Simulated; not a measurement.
# SiO2: one candidate of a structure search

Where does this trial cell of SiO2 go when cell and atoms are let free?

Computed with an electronic-structure code (DFT PBE+D3(BJ), scalar-relativistic, plane waves, PAW, unless a step's input says otherwise).

## 1. The system as given

It takes space group P6/mmm (No. 191, hexagonal). The conventional cell has a = 2.670 Å, b = 2.670 Å, c = 6.031 Å, α = 90.00°, β = 90.00°, γ = 120.00°. Si (site symmetry 6/mmm) has 2 O at 1.71 Å as nearest neighbours. O (site symmetry 6mm) has 1 Si at 1.71 Å as nearest neighbours.

Structure file:

```cif
data_structure
_symmetry_space_group_name_H-M 'P6/mmm'
_symmetry_Int_Tables_number 191
_cell_length_a 2.6696
_cell_length_b 2.6696
_cell_length_c 6.0309
_cell_angle_alpha 90.000
_cell_angle_beta 90.000
_cell_angle_gamma 120.000
_cell_volume 37.22
loop_
_atom_site_label
_atom_site_type_symbol
_atom_site_symmetry_multiplicity
_atom_site_Wyckoff_symbol
_atom_site_fract_x
_atom_site_fract_y
_atom_site_fract_z
_atom_site_occupancy
Si1 Si 1 b 0.00000 0.00000 0.50000 1
O1 O 2 e 0.00000 0.00000 0.21639 1
```

The cell is invented: sheets of the CuF2 type stacked in turn (P6/mmm, No. 191). Lengths come from tabulated atomic sizes and are only a guess.

## 2. A first look at the guess

Input file input.yaml:

```yaml
crystal:
  lattice:
    - [2.66960001, 0.0, 0.0]
    - [-1.33480001, 2.31194143, 0.0]
    - [0.0, 0.0, 6.03090799]
  atoms:
    - { symbol: Si, position: [0.0, 0.0, 0.5] }
    - { symbol: O, position: [0.0, 0.0, 0.21638533] }
    - { symbol: O, position: [0.0, 0.0, 0.78361467] }
basis:
  ecutwfc: 420
kpoints:
  mp_grid: { grid: [6, 6, 4] }
hamiltonian:
  xc: pbe
  dispersion: d3bj
scf:
  occupations: { method: gaussian, width: 0.1 }
  lower_state_search: "off"
output:
  forces: true
  stress: true
  eigenvalues: true
```

Command:

```bash
dft run input.yaml --threads 1 --pin off --max-ram 2560MiB --backend cpu --events-out ev --progress --plain --runs-dir out
```

Output, cut to the lines that bear on the results:

```text
[...]
SCF converged after 7 iterations
Free energy (F): -1765.835246 eV
[...]
E sigma→0 (E₀):  -1765.823068 eV
Entropy (-TS):   -0.024355 eV (-8.118 meV/atom)
Fermi energy:    3.635034 eV
[...]
--- Forces (eV/Å), atoms counted from 1 ---
  atom   1  Si    -0.00000000     0.00000000     0.00000000
  atom   2  O      0.00000000     0.00000000     3.52227312
  atom   3  O      0.00000000    -0.00000000    -3.52227312
[...]
--- Stress (GPa, compression-positive) ---
       14.961381      -0.000000       0.000000
       -0.000000      14.961381       0.000000
        0.000000       0.000000     -52.425505
  P = ⅓ Tr σ = -7.5009 GPa (-75.009 kbar)
--- Band table (eV; the first three rows and the last of 21) ---
  k-point 0: bands = ["-14.9891", "-14.1978", "-5.8351", "0.1852", "1.9369", "3.7936", "3.7936", "3.9768", "3.9768", "12.2899", "16.0474", "16.3692"]
[...]
```

It took 0.45 s on 1 thread of Intel Xeon 6975P-C (Granite Rapids), shared host; peak memory 0.3 GiB.

From the probe: pressure -7.5 GPa, largest force 3.52 eV/Å, gap on this mesh none (metal). A cheap, loose relaxation comes first.

## 3. Spin check on a coarse mesh

Edit input.yaml of step 2 so:

```diff
@@ -7,4 +7,4 @@
     - { symbol: Si, position: [0.0, 0.0, 0.5] }
-    - { symbol: O, position: [0.0, 0.0, 0.21638533] }
-    - { symbol: O, position: [0.0, 0.0, 0.78361467] }
+    - { symbol: O, position: [0.0, 0.0, 0.21638533], spin: 1.0 }
+    - { symbol: O, position: [0.0, 0.0, 0.78361467], spin: 1.0 }
 basis:
@@ -23 +23,4 @@
   eigenvalues: true
+  populations: true
+magnetization:
+  spin_polarized: true
```

Command:

```bash
dft run input.yaml --threads 1 --pin off --max-ram 2560MiB --backend cpu --events-out ev --progress --plain --runs-dir out
```

Output, cut to the lines that bear on the results:

```text
[...]
SCF converged after 14 iterations
Magnetization: 1.8889 μB (8.9444 up, 7.0556 down)
Absolute magnetization: 1.9351 μB (∫|ρ↑−ρ↓|, with the PAW one-centre terms)
Spin contamination: 0.0163 ħ² per cell (⟨S²⟩ above its minimum at these occupations)
Per-site moments (μB) at R_I (Å): [(0.015748222525085426, 0.7055622664959881), (0.7123086208488417, 0.7055622664959881), (0.7123086208488416, 0.7055622664959881)]
[...]
  P = ⅓ Tr σ = -5.3821 GPa (-53.821 kbar)
--- Band table (eV; the first three rows and the last of 42) ---
  k-point 0 ↑: bands = ["-15.5728", "-14.8688", "-5.9791", "-0.1524", "1.5945", "2.8951", "2.8951", "3.0539", "3.0539", "12.1323", "15.7513", "16.4209", "16.4209"]
[...]
--- Löwdin populations: 3 sites ---
  site symbol       q [e]    m [muB]
     0     Si      3.1207     0.0786
     1      O      6.3367     0.9012
     2      O      6.3367     0.9012
  spilling = 0.012864 (of n_electrons = 16.000000)
```

Wall time 1.2 s (1 thread of Intel Xeon 6975P-C (Granite Rapids), shared host); peak memory 0.3 GiB.

Per atom:

| atom | moment in the atom's sphere (μB) | Löwdin electrons |
| --- | --- | --- |
| Si1 | 0.02 | 3.12 |
| O2 | 0.71 | 6.34 |
| O3 | 0.71 | 6.34 |

The Löwdin counts miss 0.21 of the 16 electrons, which the atomic orbitals do not span, so they are no charges.

The same cell is solved with trial moments on O. The largest site moment that stays is 0.71 μB and the cell's total 1.89 μB. 

[end of part 1 of 4]
